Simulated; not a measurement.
# SnH2+ (doublet): correlated methods under varied settings at distance Sn1–H2 = 3.725 Å

What do other methods and options give for SnH2+ (doublet) at this geometry, and how long do they take?

The runs use an electronic-structure code, Gaussian basis; the settings change from run to run.

25 further runs of the same task are left out: 6 for a known fault of the program, 19 that didn't finish.

## Step 1: The geometry

The geometry derives from a PBE0/def2-TZVP stationary point (not a proven minimum). One bond is set to the value named and the two fragments are kept rigid. No spin-orbit coupling is included. Elements past krypton take def2 core potentials.

3 atoms, charge 1, spin multiplicity 2.

Atoms are counted from 1 here; the program's logs count them from 0.

Bond lengths: Sn1–H3 1.655 Å.

## Step 2: MRCISD+Q(1,6)/def2-SVP

Input file in.yaml:

```yaml
crystal:
  periodic: [false, false, false]
  atoms:
    - {symbol: Sn, position_ang: [0.000000, 0.000000, 0.689867]}
    - {symbol: H, position_ang: [0.000000, 0.000000, -3.035133]}
    - {symbol: H, position_ang: [0.000000, 0.000000, 2.345267]}
basis:
  gaussian: {orbitals: def2-SVP}
total_charge: 1
magnetization: {spin_polarized: false, initial_magnetization: 1}
correlation: {method: fic_mrcisd_q, electrons: outside_noble_gas, active_space: {window: {electrons: 1, orbitals: 6}}}
scf: {lower_state_search: off}
```

Command:

```
> dft run in.yaml --threads 1 --pin off --events-out ev --progress --plain --max-ram 2393MiB
```

Output:

```text
Functional definition: HF
  name "HF"
  cite "Fock, Z. Phys. 61, 126 (1930) doi:10.1007/BF01340294"
  parent pbe
  exchange = exact_x
  correlation = 0
these checks for a lower state are left out or cut short: stability, starts, cluster_reference, orbital_swaps, neighbouring_geometries, increment
444 factors; integrals over basis functions are off by at most 5.3e-4 eV
mean field evaluation 1: about -5826.5785 eV, gradient 8.3e0 eV
mean field evaluation 2: about -5826.5897 eV, gradient 8.3e0 eV
mean field evaluation 4: about -5827.2063 eV, gradient 1.2e0 eV
mean field evaluation 8: about -5827.2252 eV, gradient 6.5e-4 eV
mean field -5827.22520297 eV, -214.1465763740 hartree, gradient 1.5e-6 eV, S^2 0.750000; 0 other end points of the search recorded, 0 dependent functions left out
reference -5827.22520297 eV, -214.1465763740 hartree; 12, 11 occupied and 24, 25 virtual orbitals, 444 factors
state -5827.22520297 eV, -214.1465763740 hartree
contracted CI cycle   1: correlation 0.00000000 eV, 0.0000000000 hartree, residual 8.50e0 eV
contracted CI cycle   2: correlation -1.66348405 eV, -0.0611319111 hartree, residual 1.87e0 eV
contracted CI cycle   3: correlation -1.75997374 eV, -0.0646778421 hartree, residual 6.99e-1 eV
contracted CI cycle   4: correlation -1.76966534 eV, -0.0650340018 hartree, residual 2.04e-1 eV
contracted CI cycle   5: correlation -1.77060778 eV, -0.0650686359 hartree, residual 7.72e-2 eV
contracted CI cycle   6: correlation -1.77079396 eV, -0.0650754776 hartree, residual 4.08e-2 eV
contracted CI cycle   7: correlation -1.77083754 eV, -0.0650770791 hartree, residual 1.63e-2 eV
contracted CI cycle   8: correlation -1.77084296 eV, -0.0650772784 hartree, residual 4.98e-3 eV
contracted CI cycle   9: correlation -1.77084336 eV, -0.0650772931 hartree, residual 1.39e-3 eV
contracted CI cycle  10: correlation -1.77084340 eV, -0.0650772947 hartree, residual 6.54e-4 eV
state -5827.22520297 eV, -214.1465763740 hartree; corrected -5829.10850321 eV, -214.2157863814 hartree
WARN: 5 active orbitals are nearly empty or full. The corrections depend on them more than the energy does, and are more stable in an active space without them
Total energy: -5829.10850321 eV, -214.2157863814 hartree
Checks for a lower state left out: stability, starts, cluster_reference, orbital_swaps, neighbouring_geometries, increment
```

It took 1.2 s on 1 thread of Intel Xeon Platinum 8488C, shared host.

From the report: 3 determinants; active occupations 1.00, 0.00, 0.00, 0.00, 0.00, 0.00. The report marks this result as in doubt.

## Step 3: MP2 on ROHF/def2-SVP

Input file in.yaml:

```yaml
crystal:
  periodic: [false, false, false]
  atoms:
    - {symbol: Sn, position_ang: [0.000000, 0.000000, 0.689867]}
    - {symbol: H, position_ang: [0.000000, 0.000000, -3.035133]}
    - {symbol: H, position_ang: [0.000000, 0.000000, 2.345267]}
basis:
  gaussian: {orbitals: def2-SVP, point_charges: [{charge: -1.00, position_ang: [3.900, 0.536, 0.531]}]}
total_charge: 1
magnetization: {spin_polarized: false, initial_magnetization: 1}
correlation: {method: mp2, electrons: all}
```

The command is unchanged.

Output:

```text
Functional definition: HF
  name "HF"
  cite "Fock, Z. Phys. 61, 126 (1930) doi:10.1007/BF01340294"
  parent pbe
  exchange = exact_x
  correlation = 0
444 factors; integrals over basis functions are off by at most 5.3e-4 eV
mean field evaluation 1: about -5830.4131 eV, gradient 8.4e0 eV
mean field evaluation 2: about -5830.4240 eV, gradient 8.4e0 eV
mean field evaluation 4: about -5831.0897 eV, gradient 1.5e0 eV
mean field evaluation 8: about -5831.1202 eV, gradient 1.3e-3 eV
mean field -5831.12021025 eV, -214.2897152515 hartree, gradient 3.8e-6 eV, S^2 0.750000; 0 other end points of the search recorded, 0 dependent functions left out
mean field evaluation 16: about -5831.1172 eV, gradient 4.4e-1 eV
mean field evaluation 32: about -5831.0828 eV, gradient 5.3e-1 eV
reference -5831.12021025 eV, -214.2897152515 hartree; 12, 11 occupied and 24, 25 virtual orbitals, 444 factors
second order -2.35036061 eV of doubles, -0.00027923 eV of singles
Total energy: -5833.47085009 eV, -214.3760996722 hartree
```

Wall time 0.45 s (1 thread of Intel Xeon Platinum 8488C, shared host).

## Step 4: CCSDT(Q) on ROHF/def2-SVP

Input file in.yaml:

```yaml
crystal:
  periodic: [false, false, false]
  atoms:
    - {symbol: Sn, position_ang: [0.000000, 0.000000, 0.689867]}
    - {symbol: H, position_ang: [0.000000, 0.000000, -3.035133]}
    - {symbol: H, position_ang: [0.000000, 0.000000, 2.345267]}
basis:
  gaussian: {orbitals: def2-SVP}
total_charge: 1
magnetization: {spin_polarized: false, initial_magnetization: 1}
correlation: {method: ccsdt_q, electrons: outside_noble_gas}
accuracy: high
```

Same command.

Output:

```text
Functional definition: HF
  name "HF"
  cite "Fock, Z. Phys. 61, 126 (1930) doi:10.1007/BF01340294"
  parent pbe
  exchange = exact_x
  correlation = 0
777 factors; integrals over basis functions are off by at most 3.0e-9 eV
mean field evaluation 1: about -5826.5706 eV, gradient 8.3e0 eV
mean field evaluation 2: about -5826.5890 eV, gradient 8.3e0 eV
mean field evaluation 4: about -5827.2063 eV, gradient 1.2e0 eV
mean field evaluation 8: about -5827.2252 eV, gradient 7.2e-4 eV
mean field evaluation 16: about -5827.2058 eV, gradient 1.2e0 eV
mean field -5827.22523535 eV, -214.1465775641 hartree, gradient 2.1e-8 eV, S^2 0.750000; 0 other end points of the search recorded, 0 dependent functions left out
mean field evaluation 32: about -5827.0539 eV, gradient 1.3e0 eV
9 core orbitals not correlated: weight in the atoms' cores, before any rotation towards them, 0.999 or more for the frozen orbitals, at most 0.001 for the correlated occupied ones
reference -5827.22523535 eV, -214.1465775641 hartree; 3, 2 occupied and 24, 25 virtual orbitals, 777 factors
second order -1.30301912 eV of doubles, -0.00023915 eV of singles
cycle   1  -1.63804700 eV  change   -3.3e-1 eV  update   5.8e-2
cycle   2  -1.83218074 eV  change   -1.9e-1 eV  update   2.5e-2
cycle   3  -1.83847800 eV  change   -6.3e-3 eV  update   4.8e-3
cycle   4  -1.83918985 eV  change   -7.1e-4 eV  update   1.0e-3
cycle   5  -1.83873700 eV  change    4.5e-4 eV  update   3.4e-4
cycle   6  -1.83861688 eV  change    1.2e-4 eV  update   1.4e-4
cycle   7  -1.83867660 eV  change   -6.0e-5 eV  update   7.8e-5
cycle   8  -1.83868633 eV  change   -9.7e-6 eV  update   4.2e-5
cycle   9  -1.83865900 eV  change    2.7e-5 eV  update   2.2e-5
cycle  10  -1.83866954 eV  change   -1.1e-5 eV  update   9.4e-6
cycle  11  -1.83867096 eV  change   -1.4e-6 eV  update   3.3e-6
cycle  12  -1.83867224 eV  change   -1.3e-6 eV  update   1.0e-6
cycle  13  -1.83867171 eV  change    5.4e-7 eV  update   3.5e-7
cycle  14  -1.83867159 eV  change    1.2e-7 eV  update   1.2e-7
cycle  15  -1.83867160 eV  change   -1.4e-8 eV  update   5.4e-8
cycle  16  -1.83867164 eV  change   -3.6e-8 eV  update   3.2e-8
cycle  17  -1.83867163 eV  change    4.9e-9 eV  update   1.9e-8
cycle  18  -1.83867162 eV  change    1.3e-8 eV  update   1.6e-8
cycle  19  -1.83867161 eV  change    5.3e-9 eV  update   6.9e-9
cycle  20  -1.83867161 eV  change   2.4e-10 eV  update   2.5e-9
cycle  21  -1.83867162 eV  change  -6.2e-10 eV  update  8.2e-10
cycle  22  -1.83867162 eV  change  -2.2e-10 eV  update  3.6e-10
perturbative correction -0.00062794 eV, -0.0000230764 hartree
Total energy: -5829.06453491 eV, -214.2141705761 hartree
```

Run time: 3.1 s. Hardware: 1 thread of Intel Xeon Platinum 8488C, shared host.

From the report: correlation -1.8393 eV; T1 0.009; largest double amplitude 0.07.

## Step 5: BCCD(T) on UHF/def2-SVP

in.yaml: that of step 4 with these lines changed.

```diff
@@ -9,4 +9,4 @@
 total_charge: 1
-magnetization: {spin_polarized: false, initial_magnetization: 1}
-correlation: {method: ccsdt_q, electrons: outside_noble_gas}
-accuracy: high
+magnetization: {spin_polarized: true, initial_magnetization: 1}
+correlation: {method: bccd_t, electrons: outside_noble_gas, diis_vectors: 2}
+output: {forces: true}
```

Same command.

Output:

```text
Functional definition: HF
  name "HF"
  cite "Fock, Z. Phys. 61, 126 (1930) doi:10.1007/BF01340294"
  parent pbe
  exchange = exact_x
  correlation = 0
444 factors; integrals over basis functions are off by at most 5.3e-4 eV
mean field evaluation 1: about -5826.6414 eV, gradient 6.4e0 eV
mean field evaluation 2: about -5826.6524 eV, gradient 6.4e0 eV
mean field evaluation 4: about -5827.2231 eV, gradient 4.0e-1 eV
mean field evaluation 8: about -5827.2255 eV, gradient 5.7e-4 eV
mean field evaluation 16: about -5827.2252 eV, gradient 1.1e-1 eV
mean field evaluation 32: about -5827.2254 eV, gradient 4.3e-2 eV
mean field evaluation 64: about -5824.9501 eV, gradient 3.5e-4 eV
mean field evaluation 96: about -5825.3428 eV, gradient 3.1e0 eV
mean field evaluation 128: about -5824.9501 eV, gradient 1.4e-2 eV
mean field evaluation 160: about -5824.9862 eV, gradient 1.9e-1 eV
mean field -5827.22553882 eV, -214.1465887164 hartree, gradient 2.8e-6 eV, S^2 0.750057; 7 other end points of the search recorded, 0 dependent functions left out
determinant -5827.22553882 eV, -214.1465887164 hartree, with singles and doubles -5829.03876882 eV, -214.2132236899 hartree
determinant -5825.52500440 eV, -214.0840952289 hartree, with singles and doubles -5826.81711603 eV, -214.1315794556 hartree
determinant -5824.98772790 eV, -214.0643506817 hartree, with singles and doubles -5826.42254914 eV, -214.1170793898 hartree
determinant -5824.95007501 eV, -214.0629669635 hartree, with singles and doubles -5826.38207148 eV, -214.1155918635 hartree
9 core orbitals not correlated: weight in the atoms' cores, before any rotation towards them, 0.999 or more for the frozen orbitals, at most 0.001 for the correlated occupied ones
reference -5827.22553882 eV, -214.1465887164 hartree; 3, 2 occupied and 24, 25 virtual orbitals, 444 factors
second order -1.30293243 eV of doubles, -0.00000000 eV of singles
cycle   1  -1.80767730 eV  change   -2.7e-2 eV  update   1.0e-2
cycle   2  -1.80947889 eV  change   -1.8e-3 eV  update   3.5e-3
cycle   3  -1.81064140 eV  change   -1.2e-3 eV  update   8.5e-4
cycle   4  -1.81101492 eV  change   -3.7e-4 eV  update   2.2e-4
cycle   5  -1.81111951 eV  change   -1.0e-4 eV  update   8.9e-5
cycle   6  -1.81113953 eV  change   -2.0e-5 eV  update   3.8e-5
cycle   7  -1.81113926 eV  change    2.7e-7 eV  update   2.2e-5
cycle   8  -1.81113461 eV  change    4.6e-6 eV  update   1.3e-5
cycle   9  -1.81112976 eV  change    4.9e-6 eV  update   7.3e-6
cycle  10  -1.81112720 eV  change    2.6e-6 eV  update   3.7e-6
cycle  11  -1.81112643 eV  change    7.7e-7 eV  update   1.7e-6
cycle  12  -1.81112629 eV  change    1.4e-7 eV  update   9.0e-7
cycle  13  -1.81112626 eV  change    2.4e-8 eV  update   5.7e-7
cycle  14  -1.81112625 eV  change    1.5e-8 eV  update   3.8e-7
cycle  15  -1.81112624 eV  change    7.5e-9 eV  update   2.6e-7
cycle  16  -1.81112625 eV  change   -5.7e-9 eV  update   1.6e-7
perturbative correction -0.02076000 eV, -0.0007629161 hartree
the calculation of the forces begins
Total energy: -5829.05742507 eV, -214.2139092943 hartree
Atom 0 at     0.000000     0.000000     0.689867 Å, force    -0.000000     0.000000    -1.735038 eV/Å
Atom 1 at     0.000000     0.000000    -3.035133 Å, force    -0.000000    -0.000000    -0.031043 eV/Å
Atom 2 at     0.000000     0.000000     2.345267 Å, force     0.000000    -0.000000     1.766080 eV/Å
Dipole moment:     0.000000     0.000000     0.099599 e Å
```

Wall time 2 s (1 thread of Intel Xeon Platinum 8488C, shared host).

From the report: ⟨S²⟩ of the determinant 0.750 (pure doublet: 0.75); correlation -1.8319 eV; largest double amplitude 0.07.

## Step 6: All runs side by side

Where basis and cores are those of an earlier FCI/def2-SVP run (-5829.0647 eV), and the state is the same kind, the miss against it is given. † marks a result that the program doubts.

```tsv
level	correlated	functions	energy (eV)	from FCI (meV)	time
MRCISD+Q(1,6)/def2-SVP †	outside noble gas	36	-5829.1085	-43.8	1.2 s
MP2 on ROHF/def2-SVP (beside a point charge)	all	36	-5833.4709		0.45 s
CCSDT(Q) on ROHF/def2-SVP	outside noble gas	36	-5829.0645	0.2	3.1 s
BCCD(T) on UHF/def2-SVP	outside noble gas	36	-5829.0574	7.3	2 s
```

## Step 7: Results

| quantity | value |
| --- | --- |
| runs | 4 |
| quickest | MP2 on ROHF/def2-SVP (beside a point charge), 0.45 s |
| slowest | CCSDT(Q) on ROHF/def2-SVP, 3.1 s |

In words: Total energies in different bases, with other cores or another treatment of relativity can't be set against each other. CCSDT(Q) on ROHF/def2-SVP took 7 times as long as MP2 on ROHF/def2-SVP (beside a point charge); the jobs differ in more than the method. Among the correlated runs with a miss given, it spans -44 to +7 meV.
